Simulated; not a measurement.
# FGeH5Sn: a spread of methods and bases

Aim: run FGeH5Sn under a spread of inputs, and see what each costs and gives.

The runs use an electronic-structure code, Gaussian basis; the settings change from run to run.

**1. The molecule**

The geometry comes from an earlier relaxation with PBE0-D4 in a triple-zeta def2 set; it is a stationary point, not always the lowest conformer. Sn takes a core potential in def2 sets; no spin-orbit term is included.

SMILES `[F][SnH2][GeH3]`, 8 atoms, charge 0, spin multiplicity 1.

Atoms are counted from 1 here; the program's logs count them from 0.

Bond lengths: F1–Sn2 1.933 Å, Sn2–Ge3 2.596 Å, Sn2–H4 1.707 Å, Sn2–H5 1.707 Å, Ge3–H6 1.534 Å, Ge3–H7 1.537 Å, Ge3–H8 1.534 Å. Angles: F1–Sn2–Ge3 104.6°, F1–Sn2–H4 103.9°, F1–Sn2–H5 103.9°, Ge3–Sn2–H4 115.6°, Ge3–Sn2–H5 115.6°, H4–Sn2–H5 111.3°, Sn2–Ge3–H6 109.6°, Sn2–Ge3–H7 109.3°, Sn2–Ge3–H8 109.6°, H6–Ge3–H7 109.2°, H6–Ge3–H8 109.9°, H7–Ge3–H8 109.2°.

**2. wB97/x2c-TZVPPall**

Set apart from the defaults: relativity set to none, the search for lower states set to full.

in.yaml

```yaml
crystal:
  periodic: [false, false, false]
  atoms:
    - {symbol: F, position_ang: [-2.092894, 1.330148, -0.016995]}
    - {symbol: Sn, position_ang: [-0.505493, 0.681447, -0.908890]}
    - {symbol: Ge, position_ang: [0.690233, -0.786966, 0.867308]}
    - {symbol: H, position_ang: [-1.110500, -0.152205, -2.270667]}
    - {symbol: H, position_ang: [0.319110, 2.104534, -1.367463]}
    - {symbol: H, position_ang: [1.051668, 0.071891, 2.085833]}
    - {symbol: H, position_ang: [1.975601, -1.372544, 0.261168]}
    - {symbol: H, position_ang: [-0.235427, -1.933305, 1.294006]}
basis:
  gaussian: {orbitals: x2c-TZVPPall}
hamiltonian: {xc: {name: wB97}, pseudopotentials: {relativity: none}}
scf: {lower_state_search: full}
output: {forces: true}
```

Started as:

```sh
$ dft run in.yaml --threads 4 --pin off --events-out ev --progress --plain --max-ram 10444MiB
```

What it wrote (excerpt; [...] marks lines left out):

```text
Functional definition: wB97
  name "wB97"
  cite "Chai & Head-Gordon, J. Chem. Phys. 128, 084106 (2008) doi:10.1063/1.2834918"
  cite "Becke, J. Chem. Phys. 107, 8554 (1997) doi:10.1063/1.475007"
[...]
  # The coefficients of nought are those of the uniform gas.
[...]
      + integral(e_c_pw_opposite_spin*poly(b97_u_opposite, 1, cos1, cos2, cos3, cos4))
1399 factors; their error is unknown
375 factors; integrals over basis functions are off by at most 2.1e-5 eV
[...]
mean field -219848.64579316 eV, -8079.2887141344 hartree, gradient 2.9e-5 eV, S^2 0.000000; 0 other end points of the search recorded, 0 dependent functions left out
[...]
reference -219848.64578152 eV, -8079.2887137065 hartree; 48, 48 occupied and 161, 161 virtual orbitals, 1399 factors
WARN: the results are in doubt because the basis set is contracted for relativity, which is off
Total energy: -219848.64578152 eV, -8079.2887137065 hartree
Atom 0 at    -2.092894     1.330148    -0.016995 Å, force     5.057611    -2.221581    -2.453887 eV/Å
Atom 1 at    -0.505493     0.681447    -0.908890 Å, force    -3.215363     3.070871    -2.580407 eV/Å
Atom 2 at     0.690233    -0.786966     0.867308 Å, force    -1.319684     1.649761    -2.031182 eV/Å
Atom 3 at    -1.110500    -0.152205    -2.270667 Å, force     2.407839     2.469552     5.400342 eV/Å
Atom 4 at     0.319110     2.104534    -1.367463 Å, force    -2.586217    -5.416257     2.242745 eV/Å
Atom 5 at     1.051668     0.071891     2.085833 Å, force    -0.194607    -0.274985    -0.542382 eV/Å
Atom 6 at     1.975601    -1.372544     0.261168 Å, force    -0.457983     0.216242     0.198996 eV/Å
Atom 7 at    -0.235427    -1.933305     1.294006 Å, force     0.308405     0.506397    -0.234224 eV/Å
Dipole moment:     0.472309    -0.236258    -0.157323 e Å
In doubt: the basis set is contracted for relativity, which is off
```

It took 3.2 s on 4 threads of Intel Xeon 6975P-C, shared host; peak memory 0.47 GiB.

Largest force 6.408 eV/Å, dipole 2.65 D. The log holds a warning on this run.

**3. wPBEh/STO-3G**

This run has coordinates scaled by 1.12.

in.yaml

```yaml
crystal:
  periodic: [false, false, false]
  atoms:
    - {symbol: F, position_ang: [-2.344041, 1.489766, -0.019035]}
    - {symbol: Sn, position_ang: [-0.566152, 0.763220, -1.017957]}
    - {symbol: Ge, position_ang: [0.773061, -0.881402, 0.971385]}
    - {symbol: H, position_ang: [-1.243760, -0.170469, -2.543147]}
    - {symbol: H, position_ang: [0.357403, 2.357078, -1.531558]}
    - {symbol: H, position_ang: [1.177869, 0.080518, 2.336133]}
    - {symbol: H, position_ang: [2.212673, -1.537249, 0.292508]}
    - {symbol: H, position_ang: [-0.263678, -2.165302, 1.449287]}
basis:
  gaussian: {orbitals: STO-3G}
hamiltonian: {xc: {name: wPBEh}}
output: {forces: true}
```

Same command.

What it wrote (excerpt; [...] marks lines left out):

```text
Functional definition: wPBEh
  name "wPBEh"
  cite "Heyd, Scuseria & Ernzerhof, J. Chem. Phys. 118, 8207 (2003) doi:10.1063/1.1564060"
  cite "Krukau, Vydrov, Izmaylov & Scuseria, J. Chem. Phys. 125, 224106 (2006) doi:10.1063/1.2404663"
  cite "Heyd & Scuseria, J. Chem. Phys. 120, 7274 (2004) doi:10.1063/1.1668634"
  cite "Ernzerhof & Perdew, J. Chem. Phys. 109, 3313 (1998) doi:10.1063/1.476928"
  cite "Perdew, Burke & Ernzerhof, Phys. Rev. Lett. 77, 3865 (1996) doi:10.1103/PhysRevLett.77.3865"
  parent pbe
[...]
666 factors; integrals over basis functions are off by at most 3.0e-5 eV
70 factors; integrals over basis functions are off by at most 2.2e-7 eV
[...]
mean field -220929.90189765 eV, -8119.0241430727 hartree, gradient 1.6e-5 eV, S^2 0.000000; 0 other end points of the search recorded, 0 dependent functions left out
[...]
reference -220929.90191917 eV, -8119.0241438634 hartree; 48, 48 occupied and 7, 7 virtual orbitals, 666 factors
Total energy: -220929.90191917 eV, -8119.0241438634 hartree
Atom 0 at    -2.344041     1.489766    -0.019035 Å, force     3.098271    -1.264962    -1.743802 eV/Å
Atom 1 at    -0.566152     0.763220    -1.017957 Å, force    -1.734850     0.893954     0.513271 eV/Å
Atom 2 at     0.773061    -0.881402     0.971385 Å, force     0.500763    -0.482326     0.409978 eV/Å
Atom 3 at    -1.243760    -0.170469    -2.543147 Å, force     1.240104     1.467499     2.462469 eV/Å
Atom 4 at     0.357403     2.357078    -1.531558 Å, force    -1.387641    -2.680665     0.802198 eV/Å
Atom 5 at     1.177869     0.080518     2.336133 Å, force    -0.894150    -2.283665    -3.078786 eV/Å
Atom 6 at     2.212673    -1.537249     0.292508 Å, force    -3.263539     1.438170     1.661772 eV/Å
Atom 7 at    -0.263678    -2.165302     1.449287 Å, force     2.441041     2.911994    -1.027099 eV/Å
Dipole moment:     0.224289    -0.099488    -0.106423 e Å
```

It took 0.6 s on 4 threads of Intel Xeon 6975P-C, shared host.

Largest force 3.936 eV/Å, dipole 1.28 D.

**4. wPBEh/def2-TZVPP**

This run has density fitting with def2-universal-jkfit.

in.yaml

```yaml
crystal:
  periodic: [false, false, false]
  atoms:
    - {symbol: F, position_ang: [-2.092894, 1.330148, -0.016995]}
    - {symbol: Sn, position_ang: [-0.505493, 0.681447, -0.908890]}
    - {symbol: Ge, position_ang: [0.690233, -0.786966, 0.867308]}
    - {symbol: H, position_ang: [-1.110500, -0.152205, -2.270667]}
    - {symbol: H, position_ang: [0.319110, 2.104534, -1.367463]}
    - {symbol: H, position_ang: [1.051668, 0.071891, 2.085833]}
    - {symbol: H, position_ang: [1.975601, -1.372544, 0.261168]}
    - {symbol: H, position_ang: [-0.235427, -1.933305, 1.294006]}
basis:
  gaussian: {orbitals: def2-TZVPP, fitting: {mean_field: def2-universal-jkfit}}
hamiltonian: {xc: {name: wPBEh}}
output: {forces: true}
```

The command is unchanged.

What it wrote (excerpt; [...] marks lines left out):

```text
Functional definition: wPBEh
  name "wPBEh"
  cite "Heyd, Scuseria & Ernzerhof, J. Chem. Phys. 118, 8207 (2003) doi:10.1063/1.1564060"
  cite "Krukau, Vydrov, Izmaylov & Scuseria, J. Chem. Phys. 125, 224106 (2006) doi:10.1063/1.2404663"
  cite "Heyd & Scuseria, J. Chem. Phys. 120, 7274 (2004) doi:10.1063/1.1668634"
  cite "Ernzerhof & Perdew, J. Chem. Phys. 109, 3313 (1998) doi:10.1063/1.476928"
  cite "Perdew, Burke & Ernzerhof, Phys. Rev. Lett. 77, 3865 (1996) doi:10.1103/PhysRevLett.77.3865"
  parent pbe
[...]
651 factors; integrals over basis functions are off by at most 1.6e0 eV
651 factors; integrals over basis functions are off by at most 1.8e-7 eV
[...]
mean field -65140.38468546 eV, -2393.8649834520 hartree, gradient 1.1e-5 eV, S^2 0.000000; 0 other end points of the search recorded, 0 dependent functions left out
[...]
reference -65140.38473325 eV, -2393.8649852083 hartree; 34, 34 occupied and 165, 165 virtual orbitals, 651 factors
Total energy: -65140.38473325 eV, -2393.8649852083 hartree
Atom 0 at    -2.092894     1.330148    -0.016995 Å, force    -0.052820     0.023815     0.024415 eV/Å
Atom 1 at    -0.505493     0.681447    -0.908890 Å, force     0.036753    -0.011149    -0.030130 eV/Å
Atom 2 at     0.690233    -0.786966     0.867308 Å, force     0.019419    -0.024011     0.029168 eV/Å
Atom 3 at    -1.110500    -0.152205    -2.270667 Å, force    -0.013234    -0.008656    -0.019745 eV/Å
Atom 4 at     0.319110     2.104534    -1.367463 Å, force     0.007050     0.023209    -0.007203 eV/Å
Atom 5 at     1.051668     0.071891     2.085833 Å, force     0.000204    -0.005634    -0.002373 eV/Å
Atom 6 at     1.975601    -1.372544     0.261168 Å, force    -0.002915    -0.000039     0.005229 eV/Å
Atom 7 at    -0.235427    -1.933305     1.294006 Å, force     0.005543     0.002466     0.000639 eV/Å
Dipole moment:     0.506633    -0.259383    -0.153905 e Å
```

It took 1.6 s on 4 threads of Intel Xeon 6975P-C, shared host; peak memory 0.6 GiB.

Largest force 0.063 eV/Å, dipole 2.83 D.

**5. wB97/def2-mTZVP**

This run has relativity set to scalar.

in.yaml: that of step 4 with these lines changed.

```diff
@@ -12,4 +12,4 @@
 basis:
-  gaussian: {orbitals: def2-TZVPP, fitting: {mean_field: def2-universal-jkfit}}
-hamiltonian: {xc: {name: wPBEh}}
+  gaussian: {orbitals: def2-mTZVP}
+hamiltonian: {xc: {name: wB97}, pseudopotentials: {relativity: scalar}}
 output: {forces: true}
```

Launched as before.

What it wrote (excerpt; [...] marks lines left out):

```text
Functional definition: wB97
  name "wB97"
  cite "Chai & Head-Gordon, J. Chem. Phys. 128, 084106 (2008) doi:10.1063/1.2834918"
  cite "Becke, J. Chem. Phys. 107, 8554 (1997) doi:10.1063/1.475007"
[...]
  # The coefficients of nought are those of the uniform gas.
[...]
      + integral(e_c_pw_opposite_spin*poly(b97_u_opposite, 1, cos1, cos2, cos3, cos4))
1083 factors; their error is unknown
392 factors; integrals over basis functions are off by at most 9.7e-6 eV
[...]
mean field -65623.60567888 eV, -2411.6230274214 hartree, gradient 4.9e-5 eV, S^2 0.000000; 0 other end points of the search recorded, 0 dependent functions left out
[...]
reference -65623.60566608 eV, -2411.6230269509 hartree; 34, 34 occupied and 72, 72 virtual orbitals, 1083 factors
Total energy: -65623.60566608 eV, -2411.6230269509 hartree
Relativity: scalar
Atom 0 at    -2.092894     1.330148    -0.016995 Å, force    -0.448292     0.182014     0.255031 eV/Å
Atom 1 at    -0.505493     0.681447    -0.908890 Å, force     0.503283    -0.239212    -0.198606 eV/Å
Atom 2 at     0.690233    -0.786966     0.867308 Å, force     0.024876    -0.017024     0.002742 eV/Å
Atom 3 at    -1.110500    -0.152205    -2.270667 Å, force     0.042599     0.029454     0.062886 eV/Å
Atom 4 at     0.319110     2.104534    -1.367463 Å, force    -0.023550    -0.075157     0.020805 eV/Å
Atom 5 at     1.051668     0.071891     2.085833 Å, force    -0.054199    -0.131456    -0.181532 eV/Å
Atom 6 at     1.975601    -1.372544     0.261168 Å, force    -0.185402     0.079384     0.100629 eV/Å
Atom 7 at    -0.235427    -1.933305     1.294006 Å, force     0.140685     0.171998    -0.061957 eV/Å
Dipole moment:     0.526915    -0.264567    -0.172993 e Å
```

Run time: 1.6 s. Hardware: 4 threads of Intel Xeon 6975P-C, shared host.

Largest force 0.592 eV/Å, dipole 2.95 D.

(Continued in part 2 of 2.)
